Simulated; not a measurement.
**Fe3Ge (P6_3/mmc): magnetic orders compared**

Aim: at the geometry relaxed with parallel moments, start Fe3Ge (P6_3/mmc) in several magnetic orders and compare their energies.

Program: an electronic-structure code. Level of theory: DFT PBE, scalar-relativistic, plane waves, PAW. These are calculated values, not measurements.

**1. The starting structure**

The structure is hexagonal, space group P6_3/mmc (No. 194). Conventional cell: a = 5.133 Å, b = 5.133 Å, c = 4.217 Å, α = 90.00°, β = 90.00°, γ = 120.00°. Fe (site symmetry mm2) is surrounded by 8 Fe at 2.50 to 2.64 Å and 4 Ge at 2.57 to 2.60 Å. Around Ge (site symmetry -6m2) lie 12 Fe at 2.57 to 2.60 Å.

As a file:

```cif
data_structure
_symmetry_space_group_name_H-M 'P6_3/mmc'
_symmetry_Int_Tables_number 194
_cell_length_a 5.1332
_cell_length_b 5.1332
_cell_length_c 4.2170
_cell_angle_alpha 90.000
_cell_angle_beta 90.000
_cell_angle_gamma 120.000
_cell_volume 96.23
loop_
_atom_site_label
_atom_site_type_symbol
_atom_site_symmetry_multiplicity
_atom_site_Wyckoff_symbol
_atom_site_fract_x
_atom_site_fract_y
_atom_site_fract_z
_atom_site_occupancy
Fe1 Fe 6 h 0.83788 0.67575 0.25000 1
Ge1 Ge 2 c 0.33333 0.66667 0.25000 1
```

This cell comes from an earlier session at PBE: 12.029 Å³/atom at -0.02 GPa, on a 8×8×8 mesh.

**2. Antiferromagnetic, in the cell as typed**

File input.yaml:

```yaml
crystal:
  lattice:
    - [5.1332340024, 0.0, 0.0]
    - [-2.5666170012, 4.4455110496, 0.0]
    - [0.0, 0.0, 4.2169971922]
  atoms:
    - { symbol: Fe, position: [0.8378759474, 0.6757518948, 0.25], spin: 2.5 }
    - { symbol: Fe, position: [0.1621240526, 0.8378759474, 0.75], spin: -2.5 }
    - { symbol: Fe, position: [0.3242481052, 0.1621240526, 0.25], spin: 2.5 }
    - { symbol: Fe, position: [0.1621240526, 0.3242481052, 0.75], spin: -2.5 }
    - { symbol: Fe, position: [0.8378759474, 0.1621240526, 0.25], spin: 2.5 }
    - { symbol: Fe, position: [0.6757518948, 0.8378759474, 0.75], spin: -2.5 }
    - { symbol: Ge, position: [0.3333333333, 0.6666666667, 0.25] }
    - { symbol: Ge, position: [0.6666666667, 0.3333333333, 0.75] }
basis:
  ecutwfc: 420
  ecutrho_ratio: 4
kpoints:
  mp_grid: { grid: [8, 8, 8] }
hamiltonian:
  xc: pbe
scf:
  occupations: { method: gaussian, width: 0.05 }
  lower_state_search: "off"
output:
  forces: true
  stress: true
  eigenvalues: true
  populations: true
magnetization:
  spin_polarized: true
```

Started as:

```sh
> dft run input.yaml --threads 2 --pin off --max-ram 5120MiB --backend cpu --events-out ev --progress --plain --runs-dir out
```

The log of the run:

```text
Warning: RAYON_NUM_THREADS=2 ignored (pool sized by the plan → 2); use --threads N
Engine: dft, x86_64-unknown-linux-gnu
Pseudopotentials: kind: paw
Pseudopotential: Fe, paw, valence charge 16, recommended cutoff 420 eV (normal), Fe.paw
Pseudopotential: Ge, paw, valence charge 14, recommended cutoff 420 eV (normal), Ge.paw
Functional definition: PBE
  parameter kappa = 0.804
  parameter beta = 0.06672455060314922
  exchange = pbe_x(kappa = kappa, mu = beta*pi^2/3)
  correlation = pbe_c(beta = beta)
Crystal: 8 atoms, lattice volume = 96.231 Å³
Basis set: ecut = 420 eV, 1881 PW (Γ), exchange–correlation on 72×72×60 points (8 copies of the dense FFT grid, shifted against one another)
Bands: 84, of which v1, the nominal top of the filled ones, is band 62 counted from 1 (61 counted from 0)
Symmetry: 12 space group operations
Space group: P-6m2 (ITA 187), of the structure as read, at distance tolerance 4.6e-5 Å
Magnetic group: BNS 194.267 (UNI 1497), of the structure as read, at distance tolerance 4.6e-5 Å
k-points: 50 of 512 (time reversal used)
Non-local potential: Fe, projectors of the file, l = 0: 3, l = 1: 2, l = 2: 3, l = 3: 1
Non-local potential: Ge, projectors of the file, l = 0: 2, l = 1: 2, l = 2: 3, l = 3: 1
PAW form: soft (Blöchl's): semilocal exchange-correlation on the pseudo side does not see the compensation charge
PAW one-centre angular grid: Fe, 590 points (default); XC on 64 Gauss nodes
PAW one-centre angular grid: Ge, 590 points (default); XC on 64 Gauss nodes
Initial density: superposition of atomic densities (chi_scale 0.1, normalization cell)
Starting moments: Σ|m| = 15 μB on 6 of 8 sites
Starting magnetic order: antiferromagnet; an inversion exchanges its spin sublattices: spin-degenerate at every k-point
Initial wavefunctions: pseudopotential atomic-orbital guess
Functional: x = pbe(κ = 0.804, μ = 0.2195149727645171), c = pbe(β = 0.06672455060314922)
iter 1 solved again at ethr=2.49e-3 eV; its pass at ethr=3.10e-3 eV (dr2=3.09e0 eV) is discarded
SCF iter   1: F=—  HF=-35473.026239 eV  |F-HF|=—  |Δ(HF+E_count)|=         —  Δρ=3.57e-2 (↑3.57e-2 ↓3.57e-2)  dr2=3.09e0  dr2_m=7.24e-1  M=0.000 μB ∫|m|=12.558 μB  β_m=0.30  ethr=2.49e-3  ⟨swp⟩=1.8  Hψ=36331  notcnv=0
preconditioner: auto → Kerker (q_TF=auto, 2.846 Å⁻¹)  [metal: Δε(μ)=0.028 eV  Ē_g=13.018 eV  σ=0.050 eV  W_gap=0.30  n_scr=32 (ndim 8)  ℏωp=33.0 eV  f_vac=0.000  D(μ)=7.64/eV (n_scr^D=82)]
spin=Collinear: Kerker preconditioning applied to the charge; magnetization (m = ρ↑ − ρ↓) channel mixes plain (no charge-response kernel on spin).
SCF iter   2: F=—  HF=-35472.932192 eV  |F-HF|=—  |Δ(HF+E_count)|=   9.40e-2  Δρ=2.84e-2 (↑2.84e-2 ↓2.84e-2)  dr2=1.85e0  dr2_m=4.33e-1  M=-0.000 μB ∫|m|=12.528 μB  β_m=0.30  ethr=2.49e-3  ⟨swp⟩=2.0  Hψ=10568  notcnv=0
SCF iter   3: F=—  HF=-35472.564107 eV  |F-HF|=—  |Δ(HF+E_count)|=   3.68e-1  Δρ=1.55e-2 (↑1.55e-2 ↓1.55e-2)  dr2=8.32e-2  dr2_m=1.99e-1  M=0.000 μB ∫|m|=12.615 μB  β_m=0.30  ethr=1.49e-3  ⟨swp⟩=2.7  Hψ=13751  notcnv=0  defer=288
SCF iter   4: F=—  HF=-35472.655021 eV  |F-HF|=—  |Δ(HF+E_count)|=   9.09e-2  Δρ=1.18e-2 (↑1.18e-2 ↓1.18e-2)  dr2=2.08e-2  dr2_m=1.13e-1  M=-0.000 μB ∫|m|=12.611 μB  β_m=0.30  ethr=6.71e-5  ⟨swp⟩=2.0  Hψ=13856  notcnv=0  defer=1270
SCF iter   5: F=—  HF=-35472.703992 eV  |F-HF|=—  |Δ(HF+E_count)|=   4.90e-2  Δρ=8.80e-3 (↑8.80e-3 ↓8.78e-3)  dr2=3.16e-3  dr2_m=6.59e-2  M=0.000 μB ∫|m|=12.606 μB  β_m=0.30  ethr=1.67e-5  ⟨swp⟩=2.0  Hψ=11854  notcnv=0  defer=1270
SCF iter   6: F=—  HF=-35472.736853 eV  |F-HF|=—  |Δ(HF+E_count)|=   3.29e-2  Δρ=7.06e-3 (↑7.02e-3 ↓7.06e-3)  dr2=5.36e-4  dr2_m=4.35e-2  M=-0.000 μB ∫|m|=12.579 μB  β_m=0.30  ethr=2.55e-6  ⟨swp⟩=2.0  Hψ=13361  notcnv=0  defer=1270
SCF iter   7: F=—  HF=-35472.758378 eV  |F-HF|=—  |Δ(HF+E_count)|=   2.15e-2  Δρ=5.72e-3 (↑5.72e-3 ↓5.59e-3)  dr2=2.06e-4  dr2_m=2.81e-2  M=0.001 μB ∫|m|=12.557 μB  β_m=0.30  ethr=4.32e-7  ⟨swp⟩=2.0  Hψ=13662  notcnv=0  defer=1270
Mixer restart at iter 7: flushing history
spin-set hold released at iteration 7 (site moments contracting): the magnetisation degrees of freedom join the quasi-Newton model from the next iteration; the mixer history was flushed
SCF iter   8: F=—  HF=-35472.771247 eV  |F-HF|=—  |Δ(HF+E_count)|=   1.29e-2  Δρ=4.72e-3 (↑4.54e-3 ↓4.72e-3)  dr2=2.77e-4  dr2_m=1.88e-2  M=-0.001 μB ∫|m|=12.536 μB  β_m=0.58  ethr=1.66e-7  ⟨swp⟩=2.0  Hψ=13376  notcnv=0  defer=1270
SCF iter   9: F=—  HF=-35472.793452 eV  |F-HF|=—  |Δ(HF+E_count)|=   2.22e-2  Δρ=4.37e-3 (↑4.37e-3 ↓2.13e-3)  dr2=4.11e-2  dr2_m=1.69e-3  M=0.038 μB ∫|m|=12.445 μB  β_m=0.51  ethr=1.66e-7  ⟨swp⟩=3.0  Hψ=16326  notcnv=0  defer=1270
SCF iter  10: F=—  HF=-35472.791858 eV  |F-HF|=—  |Δ(HF+E_count)|=   1.59e-3  Δρ=1.78e-3 (↑5.47e-4 ↓1.78e-3)  dr2=4.21e-3  dr2_m=5.98e-4  M=-0.012 μB ∫|m|=12.430 μB  β_m=0.65  ethr=1.66e-7  ⟨swp⟩=2.3  Hψ=14784  notcnv=0  defer=1271
SCF iter  11: F=—  HF=-35472.792176 eV  |F-HF|=—  |Δ(HF+E_count)|=   3.18e-4  Δρ=6.54e-4 (↑5.43e-4 ↓6.54e-4)  dr2=4.17e-4  dr2_m=1.69e-4  M=-0.001 μB ∫|m|=12.400 μB  β_m=0.63  ethr=1.66e-7  ⟨swp⟩=2.0  Hψ=13490  notcnv=0  defer=1271
SCF iter  12: F=—  HF=-35472.792149 eV  |F-HF|=—  |Δ(HF+E_count)|=   2.74e-5  Δρ=2.49e-4 (↑2.19e-4 ↓2.49e-4)  dr2=7.55e-5  dr2_m=2.86e-5  M=-0.000 μB ∫|m|=12.382 μB  β_m=0.68  ethr=1.66e-7  ⟨swp⟩=2.0  Hψ=13329  notcnv=0  defer=1271
SCF iter  13: F=—  HF=-35472.792144 eV  |F-HF|=—  |Δ(HF+E_count)|=   4.82e-6  Δρ=1.03e-4 (↑1.03e-4 ↓9.64e-5)  dr2=5.48e-6  dr2_m=7.38e-6  M=0.000 μB ∫|m|=12.374 μB  β_m=0.84  ethr=6.09e-8  ⟨swp⟩=2.0  Hψ=10097  notcnv=0  defer=1271
SCF iter  14: F=—  HF=-35472.792152 eV  |F-HF|=—  |Δ(HF+E_count)|=   8.30e-6  Δρ=2.86e-5 (↑2.84e-5 ↓2.86e-5)  dr2=8.81e-7  dr2_m=3.07e-7  M=0.000 μB ∫|m|=12.369 μB  β_m=0.73  ethr=4.42e-9  ⟨swp⟩=2.0  Hψ=10936  notcnv=0  defer=1271
SCF iter  15: F=—  HF=-35472.792151 eV  |F-HF|=—  |Δ(HF+E_count)|=   1.10e-6  Δρ=1.58e-5 (↑1.58e-5 ↓1.55e-5)  dr2=4.96e-7  dr2_m=5.19e-8  M=-0.000 μB ∫|m|=12.368 μB  β_m=0.85  ethr=7.10e-10  ⟨swp⟩=2.0  Hψ=10911  notcnv=0  defer=1271
SCF iter  16: F=-35472.792151 eV  HF=-35472.792151 eV  |F-HF|=1.69e-8  |Δ(HF+E_count)|=  8.80e-10  Δρ=3.96e-6 (↑3.96e-6 ↓3.44e-6)  dr2=2.93e-8  dr2_m=1.72e-9  M=0.000 μB ∫|m|=12.368 μB  ethr=8.06e-11  ⟨swp⟩=7.5  Hψ=37756  notcnv=0
SCF 1 converged in 16 iterations: F = -35472.792151 eV  dr2 = 2.93e-8
SCF converged after 16 iterations
Magnetization: 0.0000 μB (62.0000 up, 62.0000 down)
Absolute magnetization: 12.3745 μB (∫|ρ↑−ρ↓|, with the PAW one-centre terms)
Spin contamination: 5.3583 ħ² per cell (⟨S²⟩ above its minimum at these occupations)
Per-site moments (μB) at R_I (Å): [(1.9648351171740832, 1.0298731155182284), (-1.964830710968001, 1.0298731155182281), (1.9648351171740843, 1.0298731155182284), (-1.9648307109680014, 1.0298731155182281), (1.964835117174082, 1.0298731155182284), (-1.9648307109680019, 1.0298731155182281), (-0.011266858689942856, 1.0588605883524402), (0.01126597934387618, 1.0588605883524405)]
Free energy (F): -35472.792151 eV
Harris-Foulkes:  -35472.792151 eV  (|F-HF|=1.69e-8)
Internal energy: -35472.783095 eV  (E = F + TS)
E sigma→0 (E₀):  -35472.787623 eV
Entropy (-TS):   -0.009056 eV (-1.132 meV/atom)
Fermi energy:    18.147618 eV
--- Per-component energies (eV) ---
  E_band       = -1381.738598
  E_kinetic    = 2334.544383
  E_local      = -16432.620601  (includes V_loc(G=0)·N_el)
  E_nonlocal   = 2155.070718
  E_hartree    = 7016.800179
  E_xc         = -860.566301
  E_vxc        = -1043.245170  (∫ρ·V_xc dr)
  E_paw        = -12243.348212  (= ΣΔE_a)
  E_vpaw       = -2429.070410  (= ΣTr[D̂ρ^β])
  E_aug_tail   = 0.005270  (compensation charges beyond the density's cutoff)
  E_ewald      = -17442.668530
  E_smearing   = -0.009056  (= −TS)
  E_closure    = -0.000000  (closes the sum)
  Σ components = -35472.792151   (vs F -35472.792151, Δ=0.00e0)
--- Forces (eV/Å), atoms counted from 1 ---
  atom   1  Fe     0.00000000    -0.20426279     0.00000000
  atom   2  Fe     0.17690387    -0.10213550     0.00000000
  atom   3  Fe     0.17689677     0.10213140     0.00000000
  atom   4  Fe    -0.00000000     0.20427100     0.00000000
  atom   5  Fe    -0.17689677     0.10213140     0.00000000
  atom   6  Fe    -0.17690387    -0.10213550     0.00000000
  atom   7  Ge     0.00000000     0.00000000     0.00000000
  atom   8  Ge     0.00000000     0.00000000     0.00000000
  max |Σ_I F_I| component: 4.16e-17 eV/Å
--- Stress (GPa, compression-positive) ---
       -4.372172      -0.000000       0.000000
        0.000000      -4.372172       0.000000
        0.000000       0.000000       3.012197
  P = ⅓ Tr σ = -1.9107 GPa (-19.107 kbar)
--- Band table (eV; the first three rows and the last of 100) ---
  k-point 0 ↑: bands = ["-70.0797", "-70.0482", "-70.0482", "-67.8290", "-67.7954", "-67.7954", "-36.2381", "-36.2381", "-36.1922", "-36.1588", "-36.1299", "-36.1240", "-36.1240", "-35.9577", "-35.9577", "-34.0378", "-34.0128", "-34.0128", "-34.0055", "-33.9594", "-33.9594", "-33.8296", "-33.7381", "-33.7381", "-6.5469", "-6.5469", "-6.5406", "-6.5313", "-6.5313", "-6.5291", "-6.5291", "-6.5194", "-6.5143", "-6.5143", "5.9996", "9.0826", "13.2752", "13.4600", "13.4600", "13.6716", "13.8375", "13.8375", "14.3436", "14.6146", "14.6146", "14.8098", "14.8098", "15.1423", "15.7926", "15.9366", "15.9482", "16.3103", "16.3103", "16.3157", "16.3157", "16.8020", "16.8020", "17.1562", "17.1562", "17.4266", "17.8536", "18.6075", "18.6075", "18.8277", "18.8277", "18.9649", "18.9649", "19.0291", "19.0416", "19.6983", "20.0646", "20.0646", "21.0107", "22.0965", "23.9628", "24.5164", "24.5164", "25.7564", "25.7564", "26.2823", "27.4146", "27.4146", "28.1080", "28.7065"]
  k-point 1 ↑: bands = ["-70.0797", "-70.0482", "-70.0482", "-67.8290", "-67.7954", "-67.7954", "-36.2385", "-36.2385", "-36.1923", "-36.1580", "-36.1298", "-36.1241", "-36.1241", "-35.9577", "-35.9577", "-34.0391", "-34.0127", "-34.0127", "-34.0053", "-33.9589", "-33.9589", "-33.8297", "-33.7381", "-33.7381", "-6.5474", "-6.5474", "-6.5400", "-6.5326", "-6.5326", "-6.5273", "-6.5273", "-6.5191", "-6.5146", "-6.5146", "6.1196", "9.0095", "13.1285", "13.5213", "13.5213", "13.7720", "13.8873", "13.8873", "13.9020", "14.6601", "14.6601", "14.8317", "14.8317", "15.3319", "15.5764", "15.9984", "16.2632", "16.2632", "16.3162", "16.4024", "16.4024", "16.7229", "16.7229", "17.0551", "17.0551", "17.3782", "17.8534", "18.5977", "18.5977", "18.8101", "18.8101", "18.9160", "18.9244", "18.9244", "18.9484", "19.6983", "19.9786", "19.9786", "21.3921", "21.5442", "24.3262", "24.3262", "24.9983", "25.2280", "25.2280", "25.5094", "27.5097", "27.5097", "29.1748", "29.5268"]
  k-point 2 ↑: bands = ["-70.0796", "-70.0482", "-70.0482", "-67.8291", "-67.7954", "-67.7954", "-36.2394", "-36.2394", "-36.1926", "-36.1559", "-36.1295", "-36.1246", "-36.1246", "-35.9576", "-35.9576", "-34.0420", "-34.0124", "-34.0124", "-34.0049", "-33.9577", "-33.9577", "-33.8300", "-33.7381", "-33.7381", "-6.5485", "-6.5485", "-6.5385", "-6.5340", "-6.5340", "-6.5249", "-6.5249", "-6.5183", "-6.5154", "-6.5154", "6.4688", "8.7609", "12.7727", "13.1969", "13.6594", "13.6594", "14.0354", "14.0354", "14.1362", "14.7734", "14.7734", "14.9171", "14.9171", "15.2004", "15.7671", "16.1323", "16.2254", "16.2254", "16.4560", "16.4560", "16.6142", "16.6142", "16.7756", "16.7756", "16.8362", "17.1331", "17.8522", "18.5441", "18.5441", "18.6376", "18.7150", "18.7842", "18.7842", "18.8389", "18.8389", "19.6981", "19.7260", "19.7260", "20.7548", "22.3307", "23.9254", "23.9254", "24.4769", "24.4769", "24.8411", "27.0181", "28.0264", "28.0264", "30.8146", "30.9847"]
  k-point 49 ↓: bands = ["-70.0694", "-70.0583", "-70.0482", "-67.8182", "-67.8064", "-67.7954", "-36.2284", "-36.2031", "-36.1702", "-36.1427", "-36.1356", "-36.1252", "-36.1071", "-36.0408", "-35.9713", "-34.0345", "-34.0232", "-34.0119", "-33.9441", "-33.9239", "-33.9134", "-33.8602", "-33.8247", "-33.7599", "-6.5443", "-6.5427", "-6.5342", "-6.5291", "-6.5258", "-6.5253", "-6.5242", "-6.5222", "-6.5184", "-6.5148", "8.3944", "8.4330", "11.5652", "11.5816", "12.7015", "12.8367", "14.1127", "14.1130", "14.3206", "14.9030", "15.0425", "15.1018", "15.2342", "15.4019", "15.5403", "15.6090", "15.9934", "16.0396", "16.0894", "16.3154", "16.3745", "16.6273", "16.7714", "16.8793", "17.5376", "17.8201", "18.0168", "18.1306", "18.1560", "18.3489", "18.4227", "18.5834", "18.6176", "18.7195", "18.9644", "19.1566", "20.4306", "21.2658", "22.8450", "22.9634", "23.2237", "23.3485", "26.5469", "26.8355", "27.4665", "27.7671", "29.4071", "29.5123", "29.6382", "29.7936"]
--- Löwdin populations: 8 sites ---
  site symbol       q [e]    m [muB]
     0     Fe     15.6043     1.9962
     1     Fe     15.6043    -1.9962
     2     Fe     15.6043     1.9962
     3     Fe     15.6043    -1.9962
     4     Fe     15.6043     1.9962
     5     Fe     15.6043    -1.9962
     6     Ge     14.6701    -0.0407
     7     Ge     14.6701     0.0407
  spilling = 0.008339 (of n_electrons = 124.000000)
```

Wall time 67 s (2 threads of Intel Xeon Platinum 8259CL at 2.50GHz (Skylake/Cascade Lake), shared host); peak memory 0.86 GiB.

This gives: volume 12.029 Å³/atom, pressure -1.91 GPa, no gap, moments in the atoms' spheres Fe 1.96, -1.96 μB.

In this order, neighbours among magnetic atoms: 4 of 8 parallel, 0 of 6 parallel (shell by shell, nearest first).

(Part 1 of 2 ends here.)
